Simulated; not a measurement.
**WH+ (singlet): from Hartree-Fock to the top rungs at distance W1–H2 = 4.545 Å, def2-SVP**

How much of the correlation energy of WH+ (singlet) does each wave-function method recover here?

Program: an electronic-structure code, Gaussian basis. Level of theory: def2-SVP, core rule «outside noble gas», up to 4 orbitals frozen. These are calculated values, not measurements.

To be run: UHF; CCSD(T) on RHF; CCSD(T) on UHF; CISD; CCSDT(Q) on UHF; CASSCF and MRCISD+Q, 2 electrons in 2 orbitals; CASSCF and NEVPT2, 2 electrons in 2 orbitals; CASSCF and MRCISD+Q, 6 electrons in 7 orbitals; CASSCF and NEVPT2, 6 electrons in 7 orbitals; Full CI; Full CI in the symmetry of the determinant.

32 further runs of the same task are left out: 8 for a known fault of the program, 21 that didn't finish, 3 set aside as unsound or not needed.

### Step 1. The system

The geometry derives from a PBE0/def2-TZVP stationary point (not a proven minimum). One bond is set to the value named and the two fragments are kept rigid. No spin-orbit coupling is included. Elements past krypton take def2 core potentials.

2 atoms, charge 1, spin multiplicity 1.

Atoms are counted from 1 here; the program's logs count them from 0.

No contacts short enough for the rule that draws bonds.

In the tables R marks a restricted determinant and U an unrestricted one; 'pair' is the active space of 2 electrons in 2 orbitals; 'valence' is the active space of 6 electrons in 7 orbitals; energies count from the table's Hartree-Fock row.

### Step 2. UHF

in.yaml

```yaml
crystal:
  periodic: [false, false, false]
  atoms:
    - {symbol: W, position_ang: [0.000000, 0.000000, 0.000000]}
    - {symbol: H, position_ang: [0.000000, 0.000000, 4.545000]}
basis:
  gaussian: {orbitals: def2-SVP}
total_charge: 1
magnetization: {spin_polarized: true, initial_magnetization: 0}
hamiltonian: {xc: hf}
output: {orbitals: {seedname: orbitals}}
```

Run with:

```
dft run in.yaml --threads 1 --pin off --events-out ev --progress --plain --max-ram 2393MiB
```

Standard output, cut to the lines that bear on the results:

```text
Functional definition: HF
  name "HF"
  cite "Fock, Z. Phys. 61, 126 (1930) doi:10.1007/BF01340294"
  parent pbe
[...]
368 factors; integrals over basis functions are off by at most 5.4e-4 eV
[...]
mean field -1809.71682372 eV, -66.5058666016 hartree, gradient 3.6e-6 eV, S^2 2.977768; 28 other end points of the search recorded, 0 dependent functions left out
reference -1809.71682372 eV, -66.5058666016 hartree; 7, 7 occupied and 30, 30 virtual orbitals, 368 factors
Total energy: -1809.71682372 eV, -66.5058666016 hartree
```

Wall time 8 s (1 thread of Arm Neoverse V1, shared host).

From the report: ⟨S²⟩ of the determinant 2.978 (pure singlet: 0.00). The determinant is far from a pure spin state, so its energy mixes those of several spin states (harmless only where they are near-degenerate, as at dissociation).

The unrestricted solution breaks the spin symmetry, so the restricted determinant is unstable here.

### Step 3. CCSD(T) on RHF

Edit in.yaml of step 2 so:

```diff
@@ -8,4 +8,3 @@
 total_charge: 1
-magnetization: {spin_polarized: true, initial_magnetization: 0}
-hamiltonian: {xc: hf}
-output: {orbitals: {seedname: orbitals}}
+magnetization: {spin_polarized: false}
+correlation: {method: ccsd_t, electrons: outside_noble_gas}
```

Launched as before.

Standard output, cut to the lines that bear on the results:

```text
Functional definition: HF
  name "HF"
  cite "Fock, Z. Phys. 61, 126 (1930) doi:10.1007/BF01340294"
  parent pbe
[...]
368 factors; integrals over basis functions are off by at most 5.4e-4 eV
[...]
mean field -1804.18500771 eV, -66.3025761128 hartree, gradient 4.3e-10 eV, S^2 0.000000; 27 other end points of the search recorded, 0 dependent functions left out; unrestricted orbitals would lower it
[...]
determinant -1804.18500771 eV, -66.3025761128 hartree, with singles and doubles -1808.65804524 eV, -66.4669572100 hartree
[...]
second order -3.80517112 eV of doubles, -0.00000000 eV of singles
cycle   1  -2.96989520 eV  change   -9.1e-1 eV  update   1.5e-1
[...]
cycle  46  -5.23391952 eV  change   -2.1e-6 eV  update   7.8e-7
perturbative correction -0.53521763 eV, -0.0196688850 hartree
WARN: these amplitudes may be one of several solutions (largest doubles amplitude 0.85, level shift 7.50 eV)
WARN: in the space of 8 natural orbitals, full CI finds another state of this spin 0.744 eV below this run's state, or below the method's energy where it doesn't find this run's state
Total energy: -1809.95414486 eV, -66.5145879926 hartree
```

Wall time 9.5 s (1 thread of Arm Neoverse V1, shared host).

From the report: correlation -5.7691 eV; T1 0.073; largest double amplitude 0.85. The report flags that the cluster equations may have other roots.

### Step 4. CCSD(T) on UHF

Edit in.yaml of step 3 so:

```diff
@@ -8,3 +8,3 @@
 total_charge: 1
-magnetization: {spin_polarized: false}
+magnetization: {spin_polarized: true, initial_magnetization: 0}
 correlation: {method: ccsd_t, electrons: outside_noble_gas}
```

Launched as before.

Standard output, cut to the lines that bear on the results:

```text
Functional definition: HF
  name "HF"
  cite "Fock, Z. Phys. 61, 126 (1930) doi:10.1007/BF01340294"
  parent pbe
[...]
368 factors; integrals over basis functions are off by at most 5.4e-4 eV
[...]
mean field -1809.71682372 eV, -66.5058666016 hartree, gradient 1.8e-10 eV, S^2 2.977769; 69 other end points of the search recorded, 0 dependent functions left out
determinant -1809.71682372 eV, -66.5058666016 hartree, with singles and doubles -1811.77439733 eV, -66.5814810372 hartree
[...]
reference -1809.71682372 eV, -66.5058666016 hartree; 3, 3 occupied and 30, 30 virtual orbitals, 368 factors
second order -1.17428262 eV of doubles, -0.00000000 eV of singles
cycle   1  -1.40292713 eV  change   -2.3e-1 eV  update   5.4e-2
[...]
cycle  80  -3.26361963 eV  change   -5.7e-6 eV  update   5.8e-6
perturbative correction -2.09665722 eV, -0.0770507316 hartree
WARN: the results are in doubt because among natural orbitals the method converges to other amplitudes
Total energy: -1815.07710057 eV, -66.7028531424 hartree
In doubt: among natural orbitals the method converges to other amplitudes
```

Wall time 57 s (1 thread of Arm Neoverse V1, shared host).

From the report: ⟨S²⟩ of the determinant 2.978 (pure singlet: 0.00); correlation -5.3603 eV; T1 0.082; largest double amplitude 0.82. The determinant is far from a pure spin state, so its energy mixes those of several spin states (harmless only where they are near-degenerate, as at dissociation). The program marks this result as in doubt; its last lines say why.

### Step 5. CISD

Edit in.yaml of step 4 so:

```diff
@@ -8,3 +8,2 @@
 total_charge: 1
-magnetization: {spin_polarized: true, initial_magnetization: 0}
-correlation: {method: ccsd_t, electrons: outside_noble_gas}
+correlation: {active_space: {ras: {orbitals: [3, 0, 30], electrons: 6, max_holes: 2, max_particles: 2}, fixed_orbitals: true}}
```

Same command.

Standard output, cut to the lines that bear on the results:

```text
Functional definition: HF
  name "HF"
  cite "Fock, Z. Phys. 61, 126 (1930) doi:10.1007/BF01340294"
  parent pbe
[...]
368 factors; integrals over basis functions are off by at most 5.4e-4 eV
[...]
mean field -1804.18500771 eV, -66.3025761128 hartree, gradient 4.3e-10 eV, S^2 0.000000; 21 other end points of the search recorded, 0 dependent functions left out
reference -1804.18500771 eV, -66.3025761128 hartree; 7, 7 occupied and 30, 30 virtual orbitals, 368 factors
state -1808.80041244 eV, -66.4721891081 hartree
Total energy: -1808.80041244 eV, -66.4721891081 hartree
```

Wall time 2 s (1 thread of Arm Neoverse V1, shared host).

From the report: 3,301 determinants.

### Step 6. CCSDT(Q) on UHF

Edit in.yaml of step 5 so:

```diff
@@ -8,2 +8,3 @@
 total_charge: 1
-correlation: {active_space: {ras: {orbitals: [3, 0, 30], electrons: 6, max_holes: 2, max_particles: 2}, fixed_orbitals: true}}
+magnetization: {spin_polarized: true, initial_magnetization: 0}
+correlation: {method: ccsdt_q, electrons: outside_noble_gas}
```

Launched as before.

Standard output:

```text
Functional definition: HF
  name "HF"
  cite "Fock, Z. Phys. 61, 126 (1930) doi:10.1007/BF01340294"
  parent pbe
  exchange = exact_x
  correlation = 0
619 factors; integrals over basis functions are off by at most 1.8e-7 eV
mean field evaluation 1: about -1798.4094 eV, gradient 1.3e1 eV
mean field evaluation 2: about -1798.4113 eV, gradient 1.3e1 eV
mean field evaluation 4: about -1802.1739 eV, gradient 3.3e0 eV
mean field evaluation 8: about -1803.3343 eV, gradient 2.1e0 eV
mean field evaluation 16: about -1804.1837 eV, gradient 6.5e-4 eV
mean field evaluation 32: about -1809.7164 eV, gradient 1.1e-4 eV
mean field evaluation 64: about -1809.7168 eV, gradient 1.3e-3 eV
mean field evaluation 96: about -1801.3969 eV, gradient 1.2e1 eV
mean field evaluation 128: about -1809.6996 eV, gradient 1.1e-1 eV
mean field evaluation 160: about -1809.7168 eV, gradient 5.7e-4 eV
mean field evaluation 192: about -1809.6979 eV, gradient 4.5e-1 eV
mean field evaluation 224: about -1809.7165 eV, gradient 3.9e-3 eV
mean field evaluation 256: about -1809.7168 eV, gradient 4.2e-4 eV
mean field evaluation 288: about -1808.7824 eV, gradient 9.2e-4 eV
mean field evaluation 320: about -1809.6764 eV, gradient 4.9e-4 eV
mean field evaluation 352: about -1809.6787 eV, gradient 2.3e-3 eV
mean field evaluation 384: about -1809.7151 eV, gradient 6.4e-3 eV
mean field evaluation 416: about -1808.9623 eV, gradient 4.9e0 eV
mean field evaluation 448: about -1809.7168 eV, gradient 1.3e-3 eV
mean field evaluation 480: about -1809.6763 eV, gradient 3.8e-3 eV
mean field evaluation 512: about -1809.6787 eV, gradient 1.4e-2 eV
mean field evaluation 544: about -1809.4951 eV, gradient 5.8e-3 eV
mean field evaluation 576: about -1809.7161 eV, gradient 7.5e-3 eV
mean field evaluation 608: about -1809.6774 eV, gradient 5.5e-3 eV
mean field evaluation 640: about -1808.8777 eV, gradient 1.1e0 eV
mean field evaluation 672: about -1809.2888 eV, gradient 2.9e-1 eV
mean field evaluation 704: about -1802.4814 eV, gradient 3.1e0 eV
mean field evaluation 736: about -1803.2369 eV, gradient 2.7e0 eV
mean field evaluation 768: about -1809.6759 eV, gradient 3.9e-1 eV
mean field evaluation 800: about -1809.6980 eV, gradient 1.2e-4 eV
mean field evaluation 832: about -1809.6840 eV, gradient 6.2e-1 eV
mean field evaluation 864: about -1809.1689 eV, gradient 1.9e-6 eV
mean field evaluation 896: about -1809.6787 eV, gradient 3.4e-4 eV
mean field evaluation 928: about -1809.6785 eV, gradient 4.8e-3 eV
mean field evaluation 960: about -1809.7004 eV, gradient 2.0e-2 eV
mean field evaluation 992: about -1809.6787 eV, gradient 5.0e-4 eV
mean field evaluation 1024: about -1809.7166 eV, gradient 2.9e-2 eV
mean field evaluation 1056: about -1809.6776 eV, gradient 7.3e-3 eV
mean field evaluation 1088: about -1809.2251 eV, gradient 5.2e-1 eV
mean field evaluation 1120: about -1809.7168 eV, gradient 8.9e-4 eV
mean field evaluation 1152: about -1809.7168 eV, gradient 3.9e-3 eV
mean field evaluation 1184: about -1809.6784 eV, gradient 2.8e-2 eV
mean field evaluation 1216: about -1809.7056 eV, gradient 1.1e-1 eV
mean field evaluation 1248: about -1809.7168 eV, gradient 3.0e-3 eV
mean field evaluation 1280: about -1809.6781 eV, gradient 3.4e-2 eV
mean field evaluation 1312: about -1808.4849 eV, gradient 1.2e0 eV
mean field evaluation 1344: about -1809.7168 eV, gradient 5.8e-3 eV
mean field evaluation 1376: about -1809.7168 eV, gradient 2.9e-4 eV
mean field evaluation 1408: about -1809.7167 eV, gradient 6.5e-2 eV
mean field evaluation 1440: about -1809.3184 eV, gradient 1.9e0 eV
mean field evaluation 1472: about -1809.7153 eV, gradient 1.2e-1 eV
mean field evaluation 1504: about -1809.7165 eV, gradient 4.3e-3 eV
mean field evaluation 1536: about -1809.7165 eV, gradient 4.8e-3 eV
mean field evaluation 1568: about -1809.7148 eV, gradient 9.1e-2 eV
mean field evaluation 1600: about -1809.7168 eV, gradient 7.3e-4 eV
mean field evaluation 1632: about -1809.7168 eV, gradient 1.2e-3 eV
mean field evaluation 1664: about -1809.1641 eV, gradient 5.3e-1 eV
mean field evaluation 1696: about -1809.6755 eV, gradient 2.5e-1 eV
mean field evaluation 1728: about -1809.7168 eV, gradient 9.6e-3 eV
mean field evaluation 1760: about -1809.7143 eV, gradient 1.0e-2 eV
mean field evaluation 1792: about -1809.7143 eV, gradient 6.0e-3 eV
mean field evaluation 1824: about -1809.7164 eV, gradient 6.0e-3 eV
mean field evaluation 1856: about -1809.7164 eV, gradient 1.0e-2 eV
mean field evaluation 1888: about -1809.7163 eV, gradient 1.5e-2 eV
mean field evaluation 1920: about -1809.7162 eV, gradient 2.1e-2 eV
mean field evaluation 1952: about -1809.7140 eV, gradient 2.3e-2 eV
mean field evaluation 1984: about -1809.7136 eV, gradient 3.7e-2 eV
mean field evaluation 2016: about -1809.6018 eV, gradient 4.1e-1 eV
mean field evaluation 2048: about -1809.6762 eV, gradient 1.7e-2 eV
mean field evaluation 2080: about -1809.6749 eV, gradient 6.4e-2 eV
mean field evaluation 2112: about -1809.5644 eV, gradient 2.3e-1 eV
mean field evaluation 2144: about -1809.4658 eV, gradient 1.1e0 eV
mean field evaluation 2176: about -1809.6761 eV, gradient 3.2e-2 eV
mean field evaluation 2208: about -1809.6765 eV, gradient 7.1e-3 eV
mean field evaluation 2240: about -1809.6762 eV, gradient 1.4e-1 eV
mean field evaluation 2272: about -1809.5706 eV, gradient 2.3e-1 eV
mean field evaluation 2304: about -1809.4943 eV, gradient 1.1e0 eV
mean field evaluation 2336: about -1809.6753 eV, gradient 2.1e-1 eV
mean field evaluation 2368: about -1809.5702 eV, gradient 2.4e-1 eV
mean field evaluation 2400: about -1809.4764 eV, gradient 1.1e0 eV
mean field evaluation 2432: about -1809.6784 eV, gradient 3.4e-2 eV
mean field evaluation 2464: about -1809.6970 eV, gradient 4.7e-2 eV
mean field evaluation 2496: about -1808.5943 eV, gradient 4.7e0 eV
mean field evaluation 2528: about -1809.3077 eV, gradient 9.2e-3 eV
mean field evaluation 2560: about -1809.3394 eV, gradient 1.1e0 eV
mean field evaluation 2592: about -1809.3763 eV, gradient 1.6e-4 eV
mean field evaluation 2624: about -1809.1614 eV, gradient 1.6e0 eV
mean field evaluation 2656: about -1809.2098 eV, gradient 1.1e0 eV
mean field evaluation 2688: about -1809.2899 eV, gradient 2.6e-1 eV
mean field evaluation 2720: about -1809.6595 eV, gradient 1.1e-1 eV
mean field evaluation 2752: about -1809.4980 eV, gradient 2.0e-2 eV
mean field evaluation 2784: about -1809.4921 eV, gradient 1.4e-1 eV
mean field evaluation 2816: about -1809.2455 eV, gradient 7.7e-2 eV
mean field evaluation 2848: about -1809.6516 eV, gradient 3.5e-1 eV
mean field evaluation 2880: about -1809.7161 eV, gradient 1.1e-3 eV
mean field evaluation 2912: about -1809.7166 eV, gradient 8.0e-2 eV
mean field evaluation 2944: about -1809.5026 eV, gradient 1.0e0 eV
mean field evaluation 2976: about -1809.7166 eV, gradient 1.2e-3 eV
mean field evaluation 3008: about -1809.6787 eV, gradient 1.2e-3 eV
mean field evaluation 3040: about -1809.6787 eV, gradient 6.8e-3 eV
mean field evaluation 3072: about -1808.7857 eV, gradient 1.1e0 eV
mean field evaluation 3104: about -1808.7881 eV, gradient 9.5e-2 eV
mean field evaluation 3136: about -1808.7874 eV, gradient 6.6e-2 eV
mean field evaluation 3168: about -1808.5968 eV, gradient 1.2e0 eV
mean field evaluation 3200: about -1808.5830 eV, gradient 1.2e0 eV
mean field evaluation 3232: about -1808.5588 eV, gradient 1.2e0 eV
mean field evaluation 3264: about -1808.2964 eV, gradient 2.3e-2 eV
mean field evaluation 3296: about -1809.6751 eV, gradient 2.1e-6 eV
mean field -1809.71682747 eV, -66.5058667392 hartree, gradient 2.8e-10 eV, S^2 2.977770; 67 other end points of the search recorded, 0 dependent functions left out
determinant -1809.71682747 eV, -66.5058667392 hartree, with singles and doubles -1811.76711008 eV, -66.5812132356 hartree
determinant -1809.71660902 eV, -66.5058587116 hartree, with singles and doubles -1811.71174179 eV, -66.5791784883 hartree
determinant -1809.71644895 eV, -66.5058528292 hartree, with singles and doubles -1811.71147300 eV, -66.5791686104 hartree
determinant -1809.71637870 eV, -66.5058502475 hartree, with singles and doubles -1811.71109346 eV, -66.5791546627 hartree
determinant -1809.71434582 eV, -66.5057755403 hartree, with singles and doubles -1811.71204019 eV, -66.5791894544 hartree
determinant -1809.69968824 eV, -66.5052368843 hartree, with singles and doubles -1811.72507885 eV, -66.5796686164 hartree
determinant -1809.69884621 eV, -66.5052059405 hartree, with singles and doubles -1811.73543990 eV, -66.5800493778 hartree
determinant -1809.69804731 eV, -66.5051765814 hartree, with singles and doubles -1811.73400871 eV, -66.5799967829 hartree
determinant -1809.67871667 eV, -66.5044661935 hartree, with singles and doubles -1811.66452825 eV, -66.5774434228 hartree
determinant -1809.67869899 eV, -66.5044655435 hartree, with singles and doubles -1811.66444627 eV, -66.5774404101 hartree
determinant -1809.67739564 eV, -66.5044176465 hartree, with singles and doubles -1811.66495351 eV, -66.5774590507 hartree
determinant -1809.67641005 eV, -66.5043814266 hartree, with singles and doubles -1811.66493621 eV, -66.5774584151 hartree
determinant -1809.67636003 eV, -66.5043795884 hartree, with singles and doubles -1811.66527292 eV, -66.5774707890 hartree
determinant -1809.67505562 eV, -66.5043316520 hartree, with singles and doubles -1811.66583952 eV, -66.5774916112 hartree
determinant -1809.65958897 eV, -66.5037632634 hartree, with singles and doubles -1811.65503034 eV, -66.5770943810 hartree
determinant -1809.49818002 eV, -66.4978315937 hartree, with singles and doubles -1811.52783518 eV, -66.5724200452 hartree
determinant -1809.49805740 eV, -66.4978270877 hartree, with singles and doubles -1811.52758035 eV, -66.5724106802 hartree
determinant -1809.49774591 eV, -66.4978156404 hartree, with singles and doubles -1811.52821614 eV, -66.5724340452 hartree
determinant -1809.49512824 eV, -66.4977194431 hartree, with singles and doubles -1811.52741406 eV, -66.5724045693 hartree
determinant -1809.37625340 eV, -66.4933508731 hartree, with singles and doubles -1811.32057693 eV, -66.5648034451 hartree
determinant -1809.16893637 eV, -66.4857321129 hartree, with singles and doubles -1811.34506999 eV, -66.5657035484 hartree
determinant -1809.16891748 eV, -66.4857314188 hartree, with singles and doubles -1811.34516104 eV, -66.5657068944 hartree
determinant -1809.07010959 eV, -66.4821002958 hartree, with singles and doubles -1811.28337112 eV, -66.5634361567 hartree
determinant -1808.78241346 eV, -66.4715276580 hartree, with singles and doubles -1810.91539913 eV, -66.5499134354 hartree
determinant -1809.71682747 eV, -66.5058667392 hartree, with singles and doubles -1811.71204538 eV, -66.5791896450 hartree
determinant -1809.71682747 eV, -66.5058667392 hartree, with singles and doubles -1812.98045904 eV, -66.6258029876 hartree
determinant -1809.71660902 eV, -66.5058587116 hartree, with singles and doubles -1812.98250080 eV, -66.6258780207 hartree
determinant -1809.71644895 eV, -66.5058528292 hartree, with singles and doubles -1812.98099495 eV, -66.6258226816 hartree
determinant -1809.71637870 eV, -66.5058502475 hartree, with singles and doubles -1812.98073056 eV, -66.6258129655 hartree
determinant -1809.71434582 eV, -66.5057755403 hartree, with singles and doubles -1812.98258399 eV, -66.6258810779 hartree
determinant -1809.69968824 eV, -66.5052368843 hartree, with singles and doubles -1812.98220844 eV, -66.6258672767 hartree
determinant -1809.69884621 eV, -66.5052059405 hartree, with singles and doubles -1812.97409937 eV, -66.6255692740 hartree
determinant -1809.69804731 eV, -66.5051765814 hartree, with singles and doubles -1812.97355393 eV, -66.6255492292 hartree
determinant -1809.67871667 eV, -66.5044661935 hartree, with singles and doubles -1813.01804343 eV, -66.6271841882 hartree
determinant -1809.67869899 eV, -66.5044655435 hartree, with singles and doubles -1813.01823646 eV, -66.6271912819 hartree
determinant -1809.67739564 eV, -66.5044176465 hartree, with singles and doubles -1813.02035870 eV, -66.6272692729 hartree
determinant -1809.67641005 eV, -66.5043814266 hartree, with singles and doubles -1813.02018932 eV, -66.6272630482 hartree
determinant -1809.67636003 eV, -66.5043795884 hartree, with singles and doubles -1813.00053277 eV, -66.6265406833 hartree
determinant -1809.67505562 eV, -66.5043316520 hartree, with singles and doubles -1813.00348106 eV, -66.6266490311 hartree
determinant -1809.65958897 eV, -66.5037632634 hartree, with singles and doubles -1813.03943988 eV, -66.6279704932 hartree
determinant -1809.49818002 eV, -66.4978315937 hartree, with singles and doubles -1813.16829105 eV, -66.6327056865 hartree
determinant -1809.49805740 eV, -66.4978270877 hartree, with singles and doubles -1813.16834001 eV, -66.6327074856 hartree
determinant -1809.49774591 eV, -66.4978156404 hartree, with singles and doubles -1813.16857468 eV, -66.6327161096 hartree
determinant -1809.49512824 eV, -66.4977194431 hartree, with singles and doubles -1813.17022049 eV, -66.6327765922 hartree
determinant -1809.37625340 eV, -66.4933508731 hartree, with singles and doubles -1813.25223667 eV, -66.6357906309 hartree
determinant -1809.16893637 eV, -66.4857321129 hartree, with no singles and doubles
determinant -1809.16891748 eV, -66.4857314188 hartree, with singles and doubles -1813.36233967 eV, -66.6398368418 hartree
determinant -1809.07010959 eV, -66.4821002958 hartree, with singles and doubles -1813.15479007 eV, -66.6322095345 hartree
determinant -1808.78241346 eV, -66.4715276580 hartree, with singles and doubles -1811.07089088 eV, -66.5556276520 hartree
determinant -1808.29741591 eV, -66.4537043268 hartree, with singles and doubles -1810.17408402 eV, -66.5226706078 hartree
4 core orbitals not correlated: weight in the atoms' cores, before any rotation towards them, 0.999 or more for the frozen orbitals, at most 0.000 for the correlated occupied ones
[... 1 line left out ...]
second order -1.17427645 eV of doubles, -0.00000000 eV of singles
[... 351 lines left out ...]
the amplitudes didn't converge, or were refused; trying again from the screening CCSD amplitudes
[... 333 lines left out ...]
Error: not converged in 300 cycles: update norm 1.274e-2, energy change -2.631e-4 eV, smallest ratio of the change in the update to the step in singles and doubles: 6.2e-3
```

Wall time 3.6 min (1 thread of Arm Neoverse V1, shared host).

The run did not converge; it gives no energy for the table.

(Continued in part 2 of 2.)
